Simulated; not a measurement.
# Ti2C: vibrational, elastic and dielectric response

The task, for Ti2C: compute the phonons at Γ and, if it has a gap, its response to an electric field, read the electric field gradients at the nuclei and compute the elastic constants.

Method: DFT PBE, scalar-relativistic, plane waves, PAW.

3 further runs of the same task are left out: 1 that didn't finish, 2 set aside as unsound or not needed.

### Step 1. The system as given

Symmetry: R-3m, No. 166, trigonal system. Conventional cell: a = 3.084 Å, b = 3.084 Å, c = 14.516 Å, α = 90.00°, β = 90.00°, γ = 120.00°. Around Ti (site symmetry 3m) lie 3 C at 2.12 Å. C (site symmetry -3m) has 6 Ti at 2.12 Å as nearest neighbours.

Structure file:

```cif
data_structure
_symmetry_space_group_name_H-M 'P 1'
_symmetry_Int_Tables_number 1
_cell_length_a 5.1560
_cell_length_b 5.1560
_cell_length_c 5.1560
_cell_angle_alpha 34.803
_cell_angle_beta 34.803
_cell_angle_gamma 34.803
_cell_volume 39.85
loop_
_atom_site_label
_atom_site_type_symbol
_atom_site_fract_x
_atom_site_fract_y
_atom_site_fract_z
_atom_site_occupancy
Ti1 Ti 0.24531 0.24531 0.24531 1
Ti2 Ti 0.75469 0.75469 0.75469 1
C1 C 0.50000 0.50000 0.50000 1
```

It goes back to an entry of the Materials Project, which need not be the stable form.

This cell was relaxed beforehand with the same method: volume 13.28 Å³/atom, gap on the mesh none (metal).

### Step 2. Phonons at the zone centre

Input file input.yaml:

```yaml
crystal:
  lattice:
    - [1.5419685247, 0.8902559428, 4.8388274589]
    - [-1.5419685247, 0.8902559428, 4.8388274589]
    - [0.0, -1.7805118856, 4.8388274589]
  atoms:
    - { symbol: Ti, position: [0.2453063281, 0.2453063281, 0.2453063281] }
    - { symbol: Ti, position: [0.7546936719, 0.7546936719, 0.7546936719] }
    - { symbol: C, position: [0.5, 0.5, 0.5] }
basis:
  ecutwfc: 420
kpoints:
  mp_grid: { grid: [18, 18, 18] }
hamiltonian:
  xc: pbe
scf:
  occupations: { method: fermi_dirac, width: 0.15 }
output:
  eigenvalues: true
phonons:
  method: dfpt
  eigenvectors: true
```

Launch:

```console
$ dft run input.yaml --threads 1 --pin off --max-ram 3072MiB --backend cpu --events-out ev --progress --plain --runs-dir out
```

What it wrote, shortened:

```text
Warning: RAYON_NUM_THREADS=1 ignored (pool sized by the plan → 1); use --threads N
band count auto-derived: 19 (N_el = 28.0; filled up to band 14; 18 by the electrons, moments and atoms)
[...]
Pseudopotentials: kind: paw
Pseudopotential: Ti, paw, valence charge 12, recommended cutoff 420 eV (normal), Ti.paw
Pseudopotential: C, paw, valence charge 4, recommended cutoff 420 eV (normal), C.paw
Functional definition: PBE
[...]
Crystal: 3 atoms, lattice volume = 39.855 Å³
Basis set: ecut = 420 eV, 785 PW (Γ), exchange–correlation on 72×72×72 points (8 copies of the dense FFT grid, shifted against one another)
Bands: 19, of which v1, the nominal top of the filled ones, is band 14 counted from 1 (13 counted from 0)
Symmetry: 12 space group operations
k-points: 1550 of 5832 (irreducible under 2 space group operations, time reversal used)
[...]
SCF iter   1: F=—  HF=-5252.310286 eV  |F-HF|=—  |Δ(HF+E_count)|=         —  Δρ=6.37e-3  dr2=2.38e-2  ethr=1.77e-3  ⟨swp⟩=4.2  Hψ=124465  notcnv=0
[...]
SCF iter  10: F=-5252.304536 eV  HF=-5252.304536 eV  |F-HF|=1.82e-12  |Δ(HF+E_count)|=  2.73e-12  Δρ=6.03e-8  dr2=1.21e-12  ethr=1.00e-12  ⟨swp⟩=4.7  Hψ=102773  notcnv=0
the search or the solves at the SCF's close seem to have found levels that the self-consistency loop had missed (the run counts 4). By its estimate they hold 2.13e-12 electrons. The energies and the density leave them out; if the run goes on with those levels, later outputs use [...]
the run's response loops start from zero, take more passes and end by a threshold: the memory limit or budget leaves too little room for the subspace of the ground state's own states beside the solves, or none could be made (phonons.method)
SCF converged after 10 iterations
Free energy (F): -5252.304536 eV
[...]
E sigma→0 (E₀):  -5252.231280 eV
Entropy (-TS):   -0.146511 eV (-48.837 meV/atom)
Fermi energy:    13.156408 eV
[...]
--- Band table (eV; the first three rows and the last of 1550) ---
  k-point 0: bands = ["-43.5460", "-43.4488", "-20.1135", "-19.6186", "-19.6186", "-19.5658", "-19.5452", "-19.5452", "1.8085", "8.3542", "10.6484", "10.6484", "11.1178", "13.6869", "13.6869", "14.1700", "15.0963", "15.0963", "16.1448"]
[...]
--- Phonons (Γ-DFPT): 4 representative perturbations + reference, on 1550 of 5832 k-points (Σ response iterations 35) ---
  k mesh reduced under 2 symmetry operations, with k and −k counted as one. Each operation leaves every solved perturbation unchanged. A smaller set is not used because it would not reduce the number of displacements times k-points to solve
  ASR residual: 1.642e-3 → 0.000e0 eV/Å²; symmetrization residual: 1.135e-5 eV/Å²
  ASR residual per site (eV/Å²): 1.64e-3 1.64e-3 1.88e-5
  Γ frequencies (cm⁻¹): 0.00 0.00 0.00 260.39 260.39 342.60 537.98 627.07 627.07
  non-analytic LO–TO correction: not included (Born effective charges unavailable; polar crystals: no LO–TO splitting at Γ)
```

It took 21 min on 1 thread of Intel Xeon Platinum 8488C (Sapphire Rapids), shared host; peak memory 3 GiB.

Optical levels at the zone centre, without the three acoustic modes (i: imaginary):

```csv
cm⁻¹,meV,modes
260,32.3,2
343,42.5,1
538,66.7,1
627,77.7,2
```

Displacements in the lowest optical mode (260 cm⁻¹), eigenvector over the root of the mass, scaled so that the longest move is 1. It is one member of a degenerate level, so its direction within the level is arbitrary.

```csv
atom,x,y,z
Ti1,0.00,-1.00,0.00
Ti2,0.00,1.00,0.00
C3,0.00,0.00,0.00
```

Displacements in the highest mode (627 cm⁻¹), eigenvector over the root of the mass, scaled so that the longest move is 1. It is one member of a degenerate level, so its direction within the level is arbitrary.

```csv
atom,x,y,z
Ti1,0.00,-0.13,0.00
Ti2,0.00,-0.13,0.00
C3,0.00,1.00,0.00
```

### Step 3. Electric field gradients at the nuclei

Changes to input.yaml since step 2:

```diff
@@ -18,5 +18,11 @@
 output:
+  forces: true
+  stress: true
   eigenvalues: true
-phonons:
-  method: dfpt
-  eigenvectors: true
+  efg: {}
+checkpoint:
+  read: start.run
+  write: ck
+  compress: false
+  write_wavefunctions: false
+  write_every: 100000
```

Launch:

```console
$ dft run input.yaml --threads 1 --pin off --max-ram 3072MiB --backend cpu --events-out ev --progress --plain --runs-dir out
```

What it wrote, shortened:

```text
Warning: RAYON_NUM_THREADS=1 ignored (pool sized by the plan → 1); use --threads N
[...]
band count auto-derived: 19 (N_el = 28.0; filled up to band 14; 18 by the electrons, moments and atoms)
[...]
Pseudopotentials: kind: paw
Pseudopotential: Ti, paw, valence charge 12, recommended cutoff 420 eV (normal), Ti.paw
Pseudopotential: C, paw, valence charge 4, recommended cutoff 420 eV (normal), C.paw
Functional definition: PBE
[...]
Crystal: 3 atoms, lattice volume = 39.855 Å³
Basis set: ecut = 420 eV, 785 PW (Γ), FFT grids on a1−a3, a2−a3, a3, exchange–correlation on 48×48×72 points (8 copies of the dense FFT grid, shifted against one another)
Bands: 19, of which v1, the nominal top of the filled ones, is band 14 counted from 1 (13 counted from 0)
Symmetry: 12 space group operations
Space group: R-3m (ITA 166), of the structure as read, at distance tolerance 3.4e-5 Å
k-points: 580 of 5832
[...]
--- Stress (GPa, compression-positive) ---
        0.002321       0.000000       0.000000
        0.000000       0.002321       0.000000
        0.000000       0.000000       0.000507
  P = ⅓ Tr σ = 0.0017 GPa (0.017 kbar)
--- PAW observables at the nuclei: V_zz in 10²¹ V/m², potentials from the cell's mean, atoms counted from 1 ---
  atom   1  Ti V_zz =    +0.866088   η = 0.0000   by run symmetry: allowed
            electrostatic potential = -2531.195711 V   contact ρ = none
  atom   2  Ti V_zz =    +0.866088   η = 0.0000   by run symmetry: allowed
            electrostatic potential = -2531.195711 V   contact ρ = none
  atom   3  C  V_zz =    +0.611869   η = 0.0000   by run symmetry: allowed
            electrostatic potential = -420.570122 V   contact ρ = none
--- Band table (eV; the first three rows and the last of 580) ---
  k-point 0: bands = ["-43.5460", "-43.4488", "-20.1135", "-19.6186", "-19.6186", "-19.5658", "-19.5452", "-19.5452", "1.8085", "8.3542", "10.6484", "10.6484", "11.1178", "13.6869", "13.6869", "14.1700", "15.0963", "15.0963", "16.1448"]
[...]
```

Wall time 14 s (1 thread of Intel Xeon Platinum 8488C (Sapphire Rapids), shared host); peak memory 0.7 GiB.

One row a distinct site:

```csv
atom,V_zz (10²¹ V/m²),η
Ti1,0.866,0.00
C3,0.612,0.00
```

(Part 1 of 2 ends here.)
